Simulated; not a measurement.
# Si₂GeH (quartet): one geometry, many settings at a displaced geometry (v2)

Aim: run Si₂GeH (quartet) at one geometry under a spread of methods and options, and see what each costs and gives.

Method: the settings change from run to run; program: unnamed code, Gaussian basis.

31 further runs of the same task are left out: 19 that didn't finish, 12 set aside as unsound or not needed.

### 1 The geometry

The geometry is a PBE0/def2-TZVP stationary point (not a proven minimum) with its atoms shifted at random (size 0.100 Å). No spin-orbit coupling is included. The filled d shell of Ge may be among the frozen orbitals whatever the setting's name suggests; the logs give the count.

4 atoms, charge 0, spin multiplicity 4.

Atoms are counted from 1 here; the program's logs count them from 0.

Bond lengths: Ge1–Si2 2.336 Å, Si2–Si3 2.251 Å, Si3–H4 1.628 Å. Angles: Ge1–Si2–Si3 168.3°, Si2–Si3–H4 50.6°.

### 2 MP2 on UHF/STO-3G

The input, in.yaml:

```yaml
crystal:
  periodic: [false, false, false]
  atoms:
    - {symbol: Ge, position_ang: [0.064589, -0.224460, 2.576720]}
    - {symbol: Si, position_ang: [-0.100314, -0.437299, 0.256115]}
    - {symbol: Si, position_ang: [-0.023656, -0.249727, -1.985556]}
    - {symbol: H, position_ang: [0.059381, 0.911486, -0.847279]}
basis:
  gaussian: {orbitals: STO-3G}
magnetization: {spin_polarized: true, initial_magnetization: 3}
correlation: {method: mp2, electrons: outside_noble_gas}
scf: {lower_state_search: light}
output: {forces: true}
```

Started as:

```
> dft run in.yaml --threads 1 --pin off --events-out ev --progress --plain --max-ram 2393MiB
```

What it wrote:

```text
Functional definition: HF
  name "HF"
  cite "Fock, Z. Phys. 61, 126 (1930) doi:10.1007/BF01340294"
  parent pbe
  exchange = exact_x
  correlation = 0
377 factors; integrals over basis functions are off by at most 1.6e-5 eV
mean field evaluation 1: about -71382.0116 eV, gradient 8.9e0 eV
mean field evaluation 2: about -71382.0324 eV, gradient 8.9e0 eV
mean field evaluation 4: about -71383.0807 eV, gradient 1.5e0 eV
mean field evaluation 8: about -71383.2226 eV, gradient 2.3e-1 eV
mean field evaluation 16: about -71382.2097 eV, gradient 4.8e0 eV
mean field evaluation 32: about -71382.2815 eV, gradient 4.0e0 eV
mean field evaluation 64: about -71383.0787 eV, gradient 2.5e0 eV
mean field -71383.31289142 eV, -2623.2883634125 hartree, gradient 1.6e-6 eV, S^2 4.486499; 14 other end points of the search recorded, 0 dependent functions left out
24 core orbitals not correlated, not the lowest: weight in the atoms' cores, before any rotation towards them, 0.809 or more for the frozen orbitals, at most 0.184 for the correlated occupied ones
reference -71383.31289142 eV, -2623.2883634125 hartree; 8, 5 occupied and 5, 8 virtual orbitals, 377 factors
second order -1.84805266 eV of doubles, -0.00000000 eV of singles
the calculation of the forces begins
Total energy: -71385.16094409 eV, -2623.3562780952 hartree
Atom 0 at     0.064589    -0.224460     2.576720 Å, force    -0.088487     0.005779    -2.028293 eV/Å
Atom 1 at    -0.100314    -0.437299     0.256115 Å, force     0.104817    -0.078172    -0.712627 eV/Å
Atom 2 at    -0.023656    -0.249727    -1.985556 Å, force    -0.069050    -0.322851     2.552662 eV/Å
Atom 3 at     0.059381     0.911486    -0.847279 Å, force     0.052720     0.395244     0.188258 eV/Å
Dipole moment:     0.000639    -0.017614    -0.117763 e Å
```

Run time: 9 s. Hardware: 1 thread of Intel Xeon at 2.50GHz, shared host.

From the report: ⟨S²⟩ of the determinant 4.486 (pure quartet: 3.75). The determinant is far from a pure spin state, so its energy mixes those of several spin states (harmless only where they are near-degenerate, as at dissociation).

### 3 MP2 on UHF/cc-pVDZ

Edit in.yaml of step 2 so:

```diff
@@ -8,6 +8,5 @@
 basis:
-  gaussian: {orbitals: STO-3G}
+  gaussian: {orbitals: cc-pVDZ, fitting: {mean_field: def2-universal-jkfit}}
 magnetization: {spin_polarized: true, initial_magnetization: 3}
 correlation: {method: mp2, electrons: outside_noble_gas}
-scf: {lower_state_search: light}
 output: {forces: true}
```

The command is unchanged.

What it wrote, cut to the lines that bear on the results:

```text
Functional definition: HF
  name "HF"
  cite "Fock, Z. Phys. 61, 126 (1930) doi:10.1007/BF01340294"
  parent pbe
[...]
540 factors; integrals over basis functions are off by at most 3.7e-1 eV
[...]
mean field -72209.67577292 eV, -2653.6566391785 hartree, gradient 1.8e-6 eV, S^2 3.792003; 10 other end points of the search recorded, 0 dependent functions left out
24 core orbitals not correlated: weight in the atoms' cores, before any rotation towards them, 1.000 or more for the frozen orbitals, at most 0.000 for the correlated occupied ones
reference -72209.67577292 eV, -2653.6566391785 hartree; 8, 5 occupied and 36, 39 virtual orbitals, 540 factors
second order -5.83503126 eV of doubles, -0.00000000 eV of singles
[...]
Total energy: -72215.51080418 eV, -2653.8710726223 hartree
Atom 0 at     0.064589    -0.224460     2.576720 Å, force    -0.006395     0.047032     0.482254 eV/Å
Atom 1 at    -0.100314    -0.437299     0.256115 Å, force     0.004337    -0.347037    -0.162073 eV/Å
Atom 2 at    -0.023656    -0.249727    -1.985556 Å, force    -0.063281    -0.231607    -0.319467 eV/Å
Atom 3 at     0.059381     0.911486    -0.847279 Å, force     0.065339     0.531611    -0.000714 eV/Å
Dipole moment:    -0.023853    -0.023340    -0.154216 e Å
```

It took 29 s on 1 thread of Intel Xeon at 2.50GHz, shared host.

From the report: ⟨S²⟩ of the determinant 3.792 (pure quartet: 3.75).

### 4 CCSD(T) on ROHF/cc-pVDZ

The input, in.yaml:

```yaml
crystal:
  periodic: [false, false, false]
  atoms:
    - {symbol: Ge, position_ang: [0.064589, -0.224460, 2.576720]}
    - {symbol: Si, position_ang: [-0.100314, -0.437299, 0.256115]}
    - {symbol: Si, position_ang: [-0.023656, -0.249727, -1.985556]}
    - {symbol: H, position_ang: [0.059381, 0.911486, -0.847279]}
basis:
  gaussian: {orbitals: cc-pVDZ}
magnetization: {spin_polarized: false, initial_magnetization: 3}
correlation: {method: ccsd_t, electrons: outside_noble_gas}
scf: {omitted_lower_state_checks: [cluster_reference]}
```

The command is unchanged.

What it wrote, cut to the lines that bear on the results:

```text
Functional definition: HF
  name "HF"
  cite "Fock, Z. Phys. 61, 126 (1930) doi:10.1007/BF01340294"
  parent pbe
[...]
743 factors; integrals over basis functions are off by at most 1.3e-3 eV
[...]
mean field -72209.47798821 eV, -2653.6493707245 hartree, gradient 1.9e-6 eV, S^2 3.750000; 5 other end points of the search recorded, 0 dependent functions left out
24 core orbitals not correlated: weight in the atoms' cores, before any rotation towards them, 1.000 or more for the frozen orbitals, at most 0.000 for the correlated occupied ones
reference -72209.47798821 eV, -2653.6493707245 hartree; 8, 5 occupied and 36, 39 virtual orbitals, 743 factors
second order -5.99063225 eV of doubles, -0.09950161 eV of singles
cycle   1  -6.85249991 eV  change   -7.6e-1 eV  update   9.9e-2
[...]
cycle  15  -7.21439851 eV  change    5.0e-6 eV  update   1.3e-5
perturbative correction -0.37332628 eV, -0.0137194876 hartree
Total energy: -72217.06571300 eV, -2653.9282144674 hartree
Checks for a lower state left out: cluster_reference
```

Wall time 13 s (1 thread of Intel Xeon at 2.50GHz, shared host).

From the report: correlation -7.5877 eV; T1 0.029; largest double amplitude 0.07.

### 5 MRCISD+Q(3,6)/STO-3G

Edit in.yaml of step 4 so:

```diff
@@ -8,5 +8,5 @@
 basis:
-  gaussian: {orbitals: cc-pVDZ}
+  gaussian: {orbitals: STO-3G}
 magnetization: {spin_polarized: false, initial_magnetization: 3}
-correlation: {method: ccsd_t, electrons: outside_noble_gas}
-scf: {omitted_lower_state_checks: [cluster_reference]}
+hamiltonian: {pseudopotentials: {relativity: scalar}}
+correlation: {method: fic_mrcisd_q, electrons: outside_noble_gas, active_space: {window: {electrons: 3, orbitals: 6}, states: [{multiplicity: 4, weights: [1, 1]}], root: 1}}
```

Same command.

What it wrote, cut to the lines that bear on the results:

```text
Functional definition: HF
  name "HF"
  cite "Fock, Z. Phys. 61, 126 (1930) doi:10.1007/BF01340294"
  parent pbe
[...]
545 factors; integrals over basis functions are off by at most 5.7e-8 eV
[...]
mean field -71865.90910716 eV, -2641.0234472253 hartree, gradient 1.6e-6 eV, S^2 3.750000; 11 other end points of the search recorded, 0 dependent functions left out
reference -71865.90910716 eV, -2641.0234472253 hartree; 32, 29 occupied and 5, 8 virtual orbitals, 545 factors
state -71866.00447784 eV, -2641.0269520334 hartree
state -71864.47979215 eV, -2640.9709208677 hartree
contracted CI cycle   1: correlation 0.00000000 eV, 0.0000000000 hartree, residual 8.97e0 eV
contracted CI cycle   2: correlation -2.55874578 eV, -0.0940321730 hartree, residual 2.28e0 eV
contracted CI cycle   3: correlation -2.75677313 eV, -0.1013095439 hartree, residual 6.61e-1 eV
[...]
contracted CI cycle   7: correlation -2.45972900 eV, -0.0903933734 hartree, residual 8.35e-2 eV
contracted CI cycle   8: correlation -2.46035294 eV, -0.0904163029 hartree, residual 7.38e-2 eV
contracted CI cycle   9: correlation -2.46065272 eV, -0.0904273196 hartree, residual 4.78e-2 eV
contracted CI cycle  10: correlation -2.46075501 eV, -0.0904310785 hartree, residual 2.25e-2 eV
contracted CI cycle  11: correlation -2.46077838 eV, -0.0904319375 hartree, residual 1.10e-2 eV
contracted CI cycle  12: correlation -2.46078355 eV, -0.0904321275 hartree, residual 5.22e-3 eV
contracted CI cycle  13: correlation -2.46078469 eV, -0.0904321692 hartree, residual 2.40e-3 eV
contracted CI cycle  14: correlation -2.46078493 eV, -0.0904321783 hartree, residual 1.07e-3 eV
contracted CI cycle  15: correlation -2.46078499 eV, -0.0904321804 hartree, residual 5.42e-4 eV
state -71864.47979215 eV, -2640.9709208677 hartree; corrected -71867.23917182 eV, -2641.0723262000 hartree
Total energy: -71867.23917182 eV, -2641.0723262000 hartree
Relativity: scalar
```

Wall time 12 s (1 thread of Intel Xeon at 2.50GHz, shared host).

From the report: 20 determinants; active occupations (of the averaged states) 1.00, 0.98, 0.52, 0.48, 0.02, 0.00.

### 6 CCSD on UHF/cc-pVDZ

The input, in.yaml:

```yaml
crystal:
  periodic: [false, false, false]
  atoms:
    - {symbol: Ge, position_ang: [0.064589, -0.224460, 2.576720]}
    - {symbol: Si, position_ang: [-0.100314, -0.437299, 0.256115]}
    - {symbol: Si, position_ang: [-0.023656, -0.249727, -1.985556]}
    - {symbol: H, position_ang: [0.059381, 0.911486, -0.847279]}
basis:
  gaussian: {orbitals: cc-pVDZ}
magnetization: {spin_polarized: true, initial_magnetization: 3}
correlation: {method: ccsd, electrons: outside_noble_gas}
scf: {lower_state_search: light}
```

The command is unchanged.

What it wrote, cut to the lines that bear on the results:

```text
Functional definition: HF
  name "HF"
  cite "Fock, Z. Phys. 61, 126 (1930) doi:10.1007/BF01340294"
  parent pbe
[...]
743 factors; integrals over basis functions are off by at most 1.3e-3 eV
[...]
mean field -72209.67800543 eV, -2653.6567212218 hartree, gradient 2.3e-6 eV, S^2 3.792007; 17 other end points of the search recorded, 0 dependent functions left out
determinant -72209.67800543 eV, -2653.6567212218 hartree, with singles and doubles -72216.70176573 eV, -2653.9148396519 hartree
determinant -72209.18545262 eV, -2653.6386202399 hartree, with singles and doubles -72216.30645189 eV, -2653.9003121362 hartree
determinant -72209.18100333 eV, -2653.6384567314 hartree, with singles and doubles -72216.35281572 eV, -2653.9020159755 hartree
determinant -72207.66303938 eV, -2653.5826725853 hartree, with singles and doubles -72214.37202921 eV, -2653.8292234141 hartree
[...]
determinant -72206.25735360 eV, -2653.5310145858 hartree, with singles and doubles -72213.36425008 eV, -2653.7921882143 hartree
determinant -72209.67800543 eV, -2653.6567212218 hartree, with singles and doubles -72216.70263715 eV, -2653.9148716760 hartree
determinant -72209.18545262 eV, -2653.6386202399 hartree, with singles and doubles -72216.30695510 eV, -2653.9003306289 hartree
determinant -72209.18100333 eV, -2653.6384567314 hartree, with singles and doubles -72216.29301756 eV, -2653.8998184338 hartree
24 core orbitals not correlated: weight in the atoms' cores, before any rotation towards them, 1.000 or more for the frozen orbitals, at most 0.000 for the correlated occupied ones
reference -72209.67800543 eV, -2653.6567212218 hartree; 8, 5 occupied and 36, 39 virtual orbitals, 743 factors
second order -5.83747197 eV of doubles, -0.00000000 eV of singles
cycle   1  -7.02463566 eV  change   -3.9e-6 eV  update   5.0e-6
Total energy: -72216.70264109 eV, -2653.9148718207 hartree
```

Wall time 1.7 min (1 thread of Intel Xeon at 2.50GHz, shared host).

From the report: ⟨S²⟩ of the determinant 3.792 (pure quartet: 3.75); correlation -7.0246 eV; T1 0.029; largest double amplitude 0.07.

[end of part 1 of 2]
